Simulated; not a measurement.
# SrMgGa3: one candidate of a structure search, part 2 of 2

Aim: relax a trial structure of SrMgGa3 and see where it ends.

DFT PBE, scalar-relativistic, plane waves, PAW. The steps go on from the part before.

## Step 4: Full relaxation

The end of the coarse run is made exact in the group found at a tolerance of 0.06 Å and reduced to its primitive cell.

Input file input.yaml:

```yaml
crystal:
  lattice:
    - [5.1311369584, 0.0, 0.0]
    - [0.0, 5.1311369584, 0.0]
    - [0.0, 0.0, 5.1311369584]
  atoms:
    - { symbol: Sr, position: [0.5, 0.5, 0.5] }
    - { symbol: Mg, position: [0.0, 0.0, 0.0] }
    - { symbol: Ga, position: [0.5, 0.0, 0.0] }
    - { symbol: Ga, position: [0.0, 0.5, 0.0] }
    - { symbol: Ga, position: [0.0, 0.0, 0.5] }
basis:
  ecutwfc: 420
kpoints:
  mp_grid: { grid: [8, 8, 8] }
hamiltonian:
  xc: pbe
scf:
  occupations: { method: gaussian, width: 0.1 }
output:
  forces: true
  stress: true
  eigenvalues: true
relax:
  adjacent_minimum: "off"
  f_tol: 0.01
  max_steps: 80
  cell: { stress_tol: 0.05 }
```

Run with:

```bash
> dft run input.yaml --threads 1 --pin off --max-ram 2560MiB --backend cpu --events-out ev --progress --plain --runs-dir out
```

The program printed:

```text
Warning: RAYON_NUM_THREADS=1 ignored (pool sized by the plan → 1); use --threads N
[... 10 set-up lines as earlier in the session ...]
Crystal: 5 atoms, lattice volume = 135.095 Å³
Basis set: ecut = 420 eV, 2601 PW (Γ), exchange–correlation on 72×72×72 points (8 copies of the dense FFT grid, shifted against one another)
Bands: 36, of which v1, the nominal top of the filled ones, is band 30 counted from 1 (29 counted from 0)
[... 1 set-up line as earlier in the session ...]
Space group: Pm-3m (ITA 221), of the structure as read, at distance tolerance 5.1e-5 Å
k-points: 35 of 512
[... 10 set-up lines as earlier in the session ...]
SCF iter   1: F=—  HF=-16816.941620 eV  |F-HF|=—  |Δ(HF+E_count)|=         —  Δρ=1.78e-3  dr2=1.29e-2  ethr=1.77e-3  ⟨swp⟩=8.4  Hψ=5765  notcnv=0
preconditioner: auto → Resta (q_TF=auto, 2.376 Å⁻¹)  ε∞=3.4  [insulator: Δε(μ)=0.244 eV  Ē_g=14.344 eV  σ=0.100 eV  W_gap=0.75  n_scr=26 (ndim 8)  ℏωp=22.4 eV  f_vac=0.000  D(μ)=2.31/eV (n_scr^D=18)  ε∞_Penn≈3.4]
SCF iter   2: F=—  HF=-16816.939245 eV  |F-HF|=—  |Δ(HF+E_count)|=   2.38e-3  Δρ=8.98e-4  dr2=2.09e-3  ethr=2.19e-5  ⟨swp⟩=2.0  Hψ=2521  notcnv=0
SCF iter   3: F=—  HF=-16816.938960 eV  |F-HF|=—  |Δ(HF+E_count)|=   2.84e-4  Δρ=3.79e-4  dr2=2.34e-4  ethr=3.54e-6  ⟨swp⟩=2.0  Hψ=1961  notcnv=0
SCF iter   4: F=—  HF=-16816.938862 eV  |F-HF|=—  |Δ(HF+E_count)|=   9.83e-5  Δρ=1.56e-4  dr2=5.40e-5  ethr=3.96e-7  ⟨swp⟩=2.0  Hψ=1933  notcnv=0
SCF iter   5: F=—  HF=-16816.938907 eV  |F-HF|=—  |Δ(HF+E_count)|=   4.53e-5  Δρ=5.64e-5  dr2=6.58e-6  ethr=9.16e-8  ⟨swp⟩=2.0  Hψ=1950  notcnv=0
SCF iter   6: F=—  HF=-16816.938908 eV  |F-HF|=—  |Δ(HF+E_count)|=   8.27e-7  Δρ=9.27e-6  dr2=1.79e-7  ethr=1.12e-8  ⟨swp⟩=2.0  Hψ=1302  notcnv=0
SCF iter   7: F=-16816.938908 eV  HF=-16816.938908 eV  |F-HF|=1.59e-9  |Δ(HF+E_count)|=   5.06e-8  Δρ=3.38e-6  dr2=1.78e-8  ethr=1.69e-10  ⟨swp⟩=9.9  Hψ=6426  notcnv=0
SCF 1 converged in 7 iterations: F = -16816.938908 eV  dr2 = 1.78e-8
relax step   1: F+E_penalty+E_count = -16816.93890830 eV  Δ(F+E_penalty+E_count) = +0.000e0 eV  max|allowed force component| = 6.287e-29 eV/Å  Δτ_max = 0.0000 Å  P = +0.312 GPa  Ω = 135.095 Å³  (7 SCF iters, dr2 threshold 1.00e-7 eV, accepted)
Crystal: 5 atoms, lattice volume = 135.997 Å³
[... 2 set-up lines as earlier in the session ...]
iter 1 solved again at ethr=2.51e-7 eV; its pass at ethr=3.10e-3 eV (dr2=1.48e-4 eV) is discarded
SCF iter   1: F=—  HF=-16816.939994 eV  |F-HF|=—  |Δ(HF+E_count)|=         —  Δρ=2.02e-4  dr2=1.08e-4  ethr=2.51e-7  ⟨swp⟩=2.1  Hψ=6009  notcnv=0
preconditioner: auto → Resta (q_TF=auto, 2.374 Å⁻¹)  ε∞=3.4  [insulator: Δε(μ)=0.235 eV  Ē_g=14.365 eV  σ=0.100 eV  W_gap=0.75  n_scr=26 (ndim 8)  ℏωp=22.3 eV  f_vac=0.000  D(μ)=2.33/eV (n_scr^D=18)  ε∞_Penn≈3.4]
SCF iter   2: F=—  HF=-16816.940001 eV  |F-HF|=—  |Δ(HF+E_count)|=   6.65e-6  Δρ=8.95e-5  dr2=2.05e-5  ethr=1.83e-7  ⟨swp⟩=2.0  Hψ=2006  notcnv=0
SCF iter   3: F=—  HF=-16816.939991 eV  |F-HF|=—  |Δ(HF+E_count)|=   1.00e-5  Δρ=4.60e-5  dr2=4.21e-6  ethr=3.47e-8  ⟨swp⟩=2.0  Hψ=2011  notcnv=0
SCF iter   4: F=-16816.939989 eV  HF=-16816.939989 eV  |F-HF|=4.19e-8  |Δ(HF+E_count)|=   1.83e-6  Δρ=1.15e-5  dr2=1.82e-7  ethr=4.12e-10  ⟨swp⟩=5.3  Hψ=7009  notcnv=0
SCF 2 converged in 4 iterations: F = -16816.939989 eV  dr2 = 1.82e-7
relax step   2: F+E_penalty+E_count = -16816.93998885 eV  Δ(F+E_penalty+E_count) = -1.081e-3 eV  max|allowed force component| = 4.904e-30 eV/Å  Δτ_max = 0.0000 Å  P = +0.110 GPa  Ω = 135.997 Å³  energy of the carried Pulay correction = -1.028e-4 eV  (4 SCF iters, dr2 threshold 2.43e-7 eV, accepted)
Crystal: 5 atoms, lattice volume = 136.493 Å³
Basis set: ecut = 420 eV, 2721 PW (Γ), exchange–correlation on 72×72×72 points (8 copies of the dense FFT grid, shifted against one another)
iter 1 solved again at ethr=7.44e-8 eV; its pass at ethr=3.10e-3 eV (dr2=4.39e-5 eV) is discarded
SCF iter   1: F=—  HF=-16816.940071 eV  |F-HF|=—  |Δ(HF+E_count)|=         —  Δρ=1.11e-4  dr2=3.24e-5  ethr=7.44e-8  ⟨swp⟩=2.1  Hψ=6014  notcnv=0
preconditioner: auto → Resta (q_TF=auto, 2.372 Å⁻¹)  ε∞=3.4  [insulator: Δε(μ)=0.237 eV  Ē_g=14.354 eV  σ=0.100 eV  W_gap=0.75  n_scr=26 (ndim 8)  ℏωp=22.2 eV  f_vac=0.000  D(μ)=2.33/eV (n_scr^D=18)  ε∞_Penn≈3.4]
SCF iter   2: F=—  HF=-16816.940112 eV  |F-HF|=—  |Δ(HF+E_count)|=   4.09e-5  Δρ=5.25e-5  dr2=6.61e-6  ethr=5.50e-8  ⟨swp⟩=2.0  Hψ=2004  notcnv=0
SCF iter   3: F=—  HF=-16816.940106 eV  |F-HF|=—  |Δ(HF+E_count)|=   6.24e-6  Δρ=2.56e-5  dr2=1.31e-6  ethr=1.12e-8  ⟨swp⟩=2.0  Hψ=2011  notcnv=0
SCF iter   4: F=—  HF=-16816.940105 eV  |F-HF|=—  |Δ(HF+E_count)|=   5.08e-7  Δρ=6.88e-6  dr2=6.96e-8  ethr=2.22e-9  ⟨swp⟩=2.0  Hψ=2013  notcnv=0
SCF iter   5: F=-16816.940105 eV  HF=-16816.940105 eV  |F-HF|=2.44e-10  |Δ(HF+E_count)|=   2.48e-8  Δρ=9.90e-7  dr2=1.61e-9  ethr=5.11e-11  ⟨swp⟩=6.1  Hψ=5233  notcnv=0
SCF 3 converged in 5 iterations: F = -16816.940105 eV  dr2 = 1.61e-9
relax step   3: F+E_penalty+E_count = -16816.94010506 eV  Δ(F+E_penalty+E_count) = -1.162e-4 eV  max|allowed force component| = 8.060e-30 eV/Å  Δτ_max = 0.0000 Å  P = +0.002 GPa  Ω = 136.493 Å³  energy of the carried Pulay correction = -1.590e-4 eV  (5 SCF iters, dr2 threshold 3.02e-8 eV, accepted)
Initial wavefunctions: pseudopotential atomic-orbital guess (no wavefunctions were taken with the density)
iter 1 solved again at ethr=7.15e-7 eV; its pass at ethr=3.10e-3 eV (dr2=4.22e-4 eV) is discarded
SCF iter   1: F=—  HF=-16816.939121 eV  |F-HF|=—  |Δ(HF+E_count)|=         —  Δρ=2.68e-4  dr2=2.18e-6  ethr=7.15e-7  ⟨swp⟩=3.1  Hψ=9251  notcnv=0
preconditioner: auto → Resta (q_TF=auto, 2.372 Å⁻¹)  ε∞=3.4  [insulator: Δε(μ)=0.237 eV  Ē_g=14.349 eV  σ=0.100 eV  W_gap=0.75  n_scr=26 (ndim 8)  ℏωp=22.2 eV  f_vac=0.000  D(μ)=2.33/eV (n_scr^D=18)  ε∞_Penn≈3.4]
SCF iter   2: F=—  HF=-16816.939986 eV  |F-HF|=—  |Δ(HF+E_count)|=   8.66e-4  Δρ=1.35e-4  dr2=5.43e-7  ethr=3.69e-9  ⟨swp⟩=2.3  Hψ=2317  notcnv=0
SCF iter   3: F=—  HF=-16816.940264 eV  |F-HF|=—  |Δ(HF+E_count)|=   2.78e-4  Δρ=8.81e-6  dr2=6.67e-9  ethr=9.21e-10  ⟨swp⟩=2.0  Hψ=2118  notcnv=0
SCF iter   4: F=—  HF=-16816.940265 eV  |F-HF|=—  |Δ(HF+E_count)|=   1.11e-6  Δρ=7.66e-7  dr2=7.50e-10  ethr=1.13e-11  ⟨swp⟩=2.0  Hψ=2148  notcnv=0
SCF iter   5: F=—  HF=-16816.940265 eV  |F-HF|=—  |Δ(HF+E_count)|=  7.28e-10  Δρ=2.75e-7  dr2=7.21e-11  ethr=1.27e-12  ⟨swp⟩=2.0  Hψ=2151  notcnv=0
SCF iter   6: F=-16816.940265 eV  HF=-16816.940265 eV  |F-HF|=4.37e-11  |Δ(HF+E_count)|=  1.46e-10  Δρ=1.39e-7  dr2=2.52e-11  ethr=1.00e-12  ⟨swp⟩=5.8  Hψ=5467  notcnv=0
SCF 4 converged in 6 iterations: F = -16816.940265 eV  dr2 = 2.52e-11
relax step   4: F+E_penalty+E_count = -16816.94026502 eV  Δ(F+E_penalty+E_count) = -1.600e-4 eV  max|allowed force component| = 4.661e-30 eV/Å  Δτ_max = 0.0000 Å  P = +0.001 GPa  Ω = 136.493 Å³  stress off target by 1.03e-3 GPa  SCF on the basis re-selected at this cell (its energy is not comparable with the rows above)  (6 SCF iters)
basis re-selected at this cell: Δ(F+E_penalty+E_count) = -1.600e-4 eV, ΔP = -0.001 GPa vs the last step (what re-selecting the basis moved, of the pressure what is left beyond the Pulay correction that the steps carried, after the strain that the cell walked since its last selection, with what the two solves' SCF thresholds leave and, on support functions, any second-order correction that the steps lacked; it is no measure of the basis error at this ecutwfc). This SCF's stress stands 1.03e-3 GPa from its target on what of the cell is left free (relax.cell.stress_tol is 5.00e-2 GPa) and its largest allowed force component is 4.66e-30 eV/Å (relax.f_tol is 1.00e-2 eV/Å): within both
SCF converged after 6 iterations
Free energy (F): -16816.940265 eV
Harris-Foulkes:  -16816.940265 eV  (|F-HF|=4.37e-11)
Internal energy: -16816.928619 eV  (E = F + TS)
E sigma→0 (E₀):  -16816.934442 eV
Entropy (-TS):   -0.011646 eV (-2.329 meV/atom)
Fermi energy:    6.399273 eV
--- Per-component energies (eV) ---
  E_band       = -687.336770
  E_kinetic    = 660.305588
  E_local      = -8929.389086  (includes V_loc(G=0)·N_el)
  E_nonlocal   = 1559.641625
  E_hartree    = 3834.245774
  E_xc         = -408.548760
  E_vxc        = -370.985697  (∫ρ·V_xc dr)
  E_paw        = -8937.859143  (= ΣΔE_a)
  E_vpaw       = -1275.400729  (= ΣTr[D̂ρ^β])
  E_aug_tail   = -0.000307  (compensation charges beyond the density's cutoff)
  E_ewald      = -4595.324309
  E_smearing   = -0.011646  (= −TS)
  E_closure    = 0.000000  (closes the sum)
  Σ components = -16816.940265   (vs F -16816.940265, Δ=0.00e0)
--- Forces (eV/Å), atoms counted from 1 ---
  atom   1  Sr     0.00000000     0.00000000     0.00000000
  atom   2  Mg    -0.00000000     0.00000000    -0.00000000
  atom   3  Ga    -0.00000000    -0.00000000    -0.00000000
  atom   4  Ga    -0.00000000    -0.00000000     0.00000000
  atom   5  Ga     0.00000000     0.00000000     0.00000000
  max |Σ_I F_I| component: 2.99e-30 eV/Å
--- Stress (GPa, compression-positive) ---
        0.001030      -0.000000      -0.000000
       -0.000000       0.001030      -0.000000
       -0.000000      -0.000000       0.001030
  P = ⅓ Tr σ = 0.0010 GPa (0.010 kbar)
--- Band table (eV; the first three rows and the last of 35) ---
  k-point 0: bands = ["-69.0422", "-35.7988", "-35.7988", "-35.7988", "-29.5157", "-11.4901", "-11.4901", "-11.4901", "-8.3173", "-8.2537", "-8.2537", "-8.2537", "-8.2503", "-8.2503", "-8.2031", "-8.2031", "-8.1954", "-8.1954", "-8.1954", "-8.1745", "-8.1745", "-8.1745", "-8.1615", "-1.7433", "2.2505", "2.2505", "4.6751", "4.6751", "4.6751", "7.9165", "9.1606", "9.1606", "9.1606", "9.3768", "9.3768", "9.5253"]
  k-point 1: bands = ["-69.0422", "-35.7988", "-35.7988", "-35.7988", "-29.5156", "-11.4930", "-11.4900", "-11.4900", "-8.3145", "-8.2533", "-8.2517", "-8.2507", "-8.2507", "-8.2503", "-8.2028", "-8.2016", "-8.1957", "-8.1951", "-8.1951", "-8.1776", "-8.1776", "-8.1745", "-8.1627", "-1.6627", "1.9255", "2.2852", "4.7189", "4.7189", "4.9254", "8.2035", "8.2395", "8.5372", "8.5372", "9.3542", "9.5686", "9.9466"]
  k-point 2: bands = ["-69.0422", "-35.7989", "-35.7988", "-35.7988", "-29.5155", "-11.5001", "-11.4899", "-11.4899", "-8.3071", "-8.2557", "-8.2524", "-8.2501", "-8.2424", "-8.2424", "-8.2020", "-8.1975", "-8.1965", "-8.1945", "-8.1945", "-8.1859", "-8.1859", "-8.1745", "-8.1663", "-1.4296", "1.2493", "2.3745", "4.8352", "4.8352", "5.4602", "7.3546", "7.9133", "7.9133", "8.6668", "9.1897", "9.6132", "9.6132"]
  k-point 34: bands = ["-69.0422", "-35.7990", "-35.7990", "-35.7990", "-29.5147", "-11.5030", "-11.5030", "-11.5030", "-8.2730", "-8.2730", "-8.2730", "-8.2193", "-8.2193", "-8.2193", "-8.2178", "-8.2178", "-8.2178", "-8.2171", "-8.1885", "-8.1885", "-8.1691", "-8.1691", "-8.1691", "0.8467", "0.8467", "0.8467", "2.2319", "4.9418", "4.9418", "4.9418", "8.4186", "10.2987", "10.2987", "10.7674", "10.7674", "10.8385"]
--- Relaxed structure (3 steps of the walk, 3 accepted, 1 SCFs on fresh bases) ---
  F+E_penalty+E_count = -16816.94026502 eV   max|allowed force component| = 4.661e-30 eV/Å   (the final SCF, on the basis selected at the relaxed cell)
  cell:  # Å, volume = 136.4928 Å³
    - [5.148767033487714, -4.895071941984224e-34, -1.9259299443872356e-34]
    - [-4.895071941984224e-34, 5.148767033487714, 0.0]
    - [-2.407412430484045e-34, 0.0, 5.148767033487714]
  atoms:
    - { symbol: Sr, position: [0.5, 0.5, 0.5] }
    - { symbol: Mg, position: [3.75341753691894e-35, 2.1894935630947303e-36, 1.188582220011063e-35] }
    - { symbol: Ga, position: [0.5, 5.22350607218694e-35, -6.881265484288346e-36] }
    - { symbol: Ga, position: [-9.383543842052697e-36, 0.5, -1.0009113431712834e-35] }
    - { symbol: Ga, position: [-6.255695894802998e-35, -5.56756934640022e-35, 0.5] }
```

Run time: 39 s. Hardware: 1 thread of Arm Neoverse V1, shared host; peak memory 0.45 GiB.

Relaxation path:

| step | energy from step 1 (eV/cell) | largest force component (eV/Å) | pressure (GPa) | volume (Å³) |
| --- | --- | --- | --- | --- |
| 1 | 0.0000 | 0.0000 | 0.31 | 135.10 |
| 2 | -0.0011 | 0.0000 | 0.11 | 136.00 |
| 3 | -0.0012 | 0.0000 | 0.00 | 136.49 |
| 4 | -0.0014 | 0.0000 | 0.00 | 136.49 |

Step 1 is the start. Step 4 repeats the geometry before it on a plane-wave basis chosen anew for that cell, so its energy need not be comparable with the rows above.

|  | before | after | change |
| --- | --- | --- | --- |
| a (Å) | 5.131 | 5.149 | +0.3 % |
| b (Å) | 5.131 | 5.149 | +0.3 % |
| c (Å) | 5.131 | 5.149 | +0.3 % |
| volume (Å³/atom) | 27.02 | 27.30 | +1.0 % |
| shortest distance (Å) | 2.566 | 2.574 | +0.3 % |
| space group (0.01 Å) | Pm-3m | Pm-3m | same |

Forces and stress were held to the start's 48 operations: a distortion of lower symmetry was not tested.

## Step 5: Changing settings: ecutrho_ratio 12, mp_grid.grid [12, 12, 12]

Input file input.yaml:

```yaml
crystal:
  lattice:
    - [5.1487670335, 0.0, 0.0]
    - [0.0, 5.1487670335, 0.0]
    - [0.0, 0.0, 5.1487670335]
  atoms:
    - { symbol: Sr, position: [0.5, 0.5, 0.5] }
    - { symbol: Mg, position: [0.0, 0.0, 0.0] }
    - { symbol: Ga, position: [0.5, 0.0, 0.0] }
    - { symbol: Ga, position: [0.0, 0.5, 0.0] }
    - { symbol: Ga, position: [0.0, 0.0, 0.5] }
basis:
  ecutwfc: 420
  ecutrho_ratio: 12
kpoints:
  mp_grid: { grid: [12, 12, 12] }
hamiltonian:
  xc: pbe
scf:
  occupations: { method: gaussian, width: 0.1 }
output:
  forces: true
  eigenvalues: true
  stress: true
```

Run with:

```bash
> dft run input.yaml --threads 1 --pin off --max-ram 2560MiB --backend cpu --events-out ev --progress --plain --runs-dir out
```

The program printed:

```text
Warning: RAYON_NUM_THREADS=1 ignored (pool sized by the plan → 1); use --threads N
[... 10 set-up lines as earlier in the session ...]
Crystal: 5 atoms, lattice volume = 136.493 Å³
Basis set: ecut = 420 eV, 2721 PW (Γ), exchange–correlation on 120×120×120 points (8 copies of the dense FFT grid, shifted against one another)
Bands: 36, of which v1, the nominal top of the filled ones, is band 30 counted from 1 (29 counted from 0)
[... 2 set-up lines as earlier in the session ...]
k-points: 84 of 1728
[... 10 set-up lines as earlier in the session ...]
SCF iter   1: F=—  HF=-16816.922389 eV  |F-HF|=—  |Δ(HF+E_count)|=         —  Δρ=1.71e-3  dr2=1.15e-2  ethr=1.77e-3  ⟨swp⟩=8.3  Hψ=13746  notcnv=0
preconditioner: auto → Kerker (q_TF=auto, 2.372 Å⁻¹)  [metal: Δε(μ)=0.015 eV  Ē_g=14.331 eV  σ=0.100 eV  W_gap=0.08  n_scr=26 (ndim 8)  ℏωp=22.2 eV  f_vac=0.000  D(μ)=3.14/eV (n_scr^D=18)]
SCF iter   2: F=—  HF=-16816.921090 eV  |F-HF|=—  |Δ(HF+E_count)|=   1.30e-3  Δρ=1.10e-3  dr2=4.03e-3  ethr=1.95e-5  ⟨swp⟩=2.0  Hψ=5974  notcnv=0  defer=2
SCF iter   3: F=—  HF=-16816.920749 eV  |F-HF|=—  |Δ(HF+E_count)|=   3.41e-4  Δρ=7.61e-4  dr2=8.71e-4  ethr=6.83e-6  ⟨swp⟩=2.0  Hψ=4713  notcnv=0  defer=2
SCF iter   4: F=—  HF=-16816.920131 eV  |F-HF|=—  |Δ(HF+E_count)|=   6.18e-4  Δρ=2.60e-4  dr2=1.90e-4  ethr=1.48e-6  ⟨swp⟩=2.0  Hψ=4478  notcnv=0  defer=2
SCF iter   5: F=—  HF=-16816.920085 eV  |F-HF|=—  |Δ(HF+E_count)|=   4.57e-5  Δρ=1.24e-4  dr2=1.85e-5  ethr=3.21e-7  ⟨swp⟩=2.0  Hψ=4993  notcnv=0  defer=2
SCF iter   6: F=—  HF=-16816.920089 eV  |F-HF|=—  |Δ(HF+E_count)|=   3.87e-6  Δρ=2.88e-5  dr2=8.83e-7  ethr=3.13e-8  ⟨swp⟩=2.0  Hψ=5114  notcnv=0  defer=2
SCF iter   7: F=—  HF=-16816.920089 eV  |F-HF|=—  |Δ(HF+E_count)|=   3.22e-7  Δρ=9.64e-6  dr2=1.77e-7  ethr=1.50e-9  ⟨swp⟩=2.0  Hψ=4662  notcnv=0  defer=2
SCF iter   8: F=-16816.920089 eV  HF=-16816.920089 eV  |F-HF|=3.79e-9  |Δ(HF+E_count)|=   5.61e-8  Δρ=2.34e-6  dr2=1.08e-8  ethr=1.69e-10  ⟨swp⟩=9.8  Hψ=14538  notcnv=0
SCF 1 converged in 8 iterations: F = -16816.920089 eV  dr2 = 1.08e-8
SCF converged after 8 iterations
Free energy (F): -16816.920089 eV
Harris-Foulkes:  -16816.920089 eV  (|F-HF|=3.79e-9)
Internal energy: -16816.904711 eV  (E = F + TS)
E sigma→0 (E₀):  -16816.912400 eV
Entropy (-TS):   -0.015378 eV (-3.076 meV/atom)
Fermi energy:    6.504040 eV
--- Per-component energies (eV) ---
  E_band       = -687.347191
  E_kinetic    = 660.335957
  E_local      = -8929.341231  (includes V_loc(G=0)·N_el)
  E_nonlocal   = 1559.629924
  E_hartree    = 3834.185630
  E_xc         = -408.558925
  E_vxc        = -370.996758  (∫ρ·V_xc dr)
  E_paw        = -8937.831756  (= ΣΔE_a)
  E_vpaw       = -1275.349643  (= ΣTr[D̂ρ^β])
  E_aug_tail   = -0.000001  (compensation charges beyond the density's cutoff)
  E_ewald      = -4595.324309
  E_smearing   = -0.015378  (= −TS)
  E_closure    = 0.000000  (closes the sum)
  Σ components = -16816.920089   (vs F -16816.920089, Δ=0.00e0)
--- Forces (eV/Å), atoms counted from 1 ---
  atom   1  Sr     0.00000000    -0.00000000     0.00000000
  atom   2  Mg    -0.00000000     0.00000000     0.00000000
  atom   3  Ga    -0.00000000    -0.00000000     0.00000000
  atom   4  Ga     0.00000000    -0.00000000     0.00000000
  atom   5  Ga     0.00000000     0.00000000    -0.00000000
  max |Σ_I F_I| component: 3.03e-29 eV/Å
--- Stress (GPa, compression-positive) ---
        0.038064       0.000000       0.000000
       -0.000000       0.038064       0.000000
        0.000000       0.000000       0.038064
  P = ⅓ Tr σ = 0.0381 GPa (0.381 kbar)
--- Band table (eV; the first three rows and the last of 84) ---
  k-point 0: bands = ["-69.0475", "-35.8041", "-35.8041", "-35.8041", "-29.5138", "-11.4882", "-11.4882", "-11.4882", "-8.3175", "-8.2537", "-8.2537", "-8.2537", "-8.2505", "-8.2505", "-8.2027", "-8.2027", "-8.1950", "-8.1950", "-8.1950", "-8.1746", "-8.1746", "-8.1746", "-8.1611", "-1.7442", "2.2500", "2.2500", "4.6739", "4.6739", "4.6739", "7.9155", "9.1608", "9.1608", "9.1608", "9.3771", "9.3771", "9.5266"]
  k-point 1: bands = ["-69.0475", "-35.8041", "-35.8041", "-35.8041", "-29.5138", "-11.4896", "-11.4882", "-11.4882", "-8.3162", "-8.2535", "-8.2524", "-8.2524", "-8.2511", "-8.2505", "-8.2025", "-8.2020", "-8.1951", "-8.1949", "-8.1949", "-8.1760", "-8.1760", "-8.1746", "-8.1616", "-1.7083", "2.0954", "2.2657", "4.6936", "4.6936", "4.7934", "8.0621", "8.5350", "8.7749", "8.7749", "9.3806", "9.5462", "9.9626"]
  k-point 2: bands = ["-69.0475", "-35.8042", "-35.8041", "-35.8041", "-29.5137", "-11.4932", "-11.4881", "-11.4881", "-8.3127", "-8.2531", "-8.2529", "-8.2504", "-8.2485", "-8.2485", "-8.2021", "-8.2001", "-8.1956", "-8.1945", "-8.1945", "-8.1799", "-8.1799", "-8.1746", "-8.1633", "-1.6019", "1.7170", "2.3100", "4.7501", "4.7501", "5.0843", "7.8944", "8.3128", "8.3128", "8.4702", "9.2502", "9.6020", "9.8638"]
  k-point 83: bands = ["-69.0475", "-35.8044", "-35.8044", "-35.8044", "-29.5128", "-11.5012", "-11.5012", "-11.5012", "-8.2732", "-8.2732", "-8.2732", "-8.2192", "-8.2192", "-8.2192", "-8.2178", "-8.2178", "-8.2178", "-8.2167", "-8.1882", "-8.1882", "-8.1689", "-8.1689", "-8.1689", "0.8460", "0.8460", "0.8460", "2.2292", "4.9419", "4.9419", "4.9419", "8.4197", "10.2966", "10.2966", "10.7683", "10.7683", "10.8401"]
```

Wall time 25 s (1 thread of Arm Neoverse V1, shared host); peak memory 0.73 GiB.

| run | ending | energy change | pressure (GPa) | gap (eV) | force (eV/Å) | cycles | time |
| --- | --- | --- | --- | --- | --- | --- | --- |
| step 4 | converged | 0 | 0.0 | 0.00 | 0.00 | - | 39 s |
| variant | converged | +4.0 meV/atom | 0.0 | 0.00 | 0.00 | 8 | 25 s |

Changing the numerical grids and k-point mesh moves the energy by +4.0 meV/atom. Of the settings changed, the mesh is the one that moves energies this far.

## Step 6: What came out

What follows sums up all 2 parts. Changes of volume or cell count from the first structure of part 1.

| quantity | value |
| --- | --- |
| symmetry at the end (tolerance 0.05 Å) | space group Pm-3m (No. 221) |
| conventional cell | a = 5.149 Å, b = 5.149 Å, c = 5.149 Å, α = 90.00°, β = 90.00°, γ = 90.00° |
| volume | 27.30 Å³/atom |
| energy over the elements | +0.03 eV/atom |
| gap on the mesh | none (metal) |

The space group Pm-3m (No. 221) is kept, and the volume per atom grows by 55.4 % from the first guess. The formation energy of this structure is too near zero to say whether it is bound against the elements. No finished test with a distortion of lower symmetry is shown, so the end may be a saddle point.
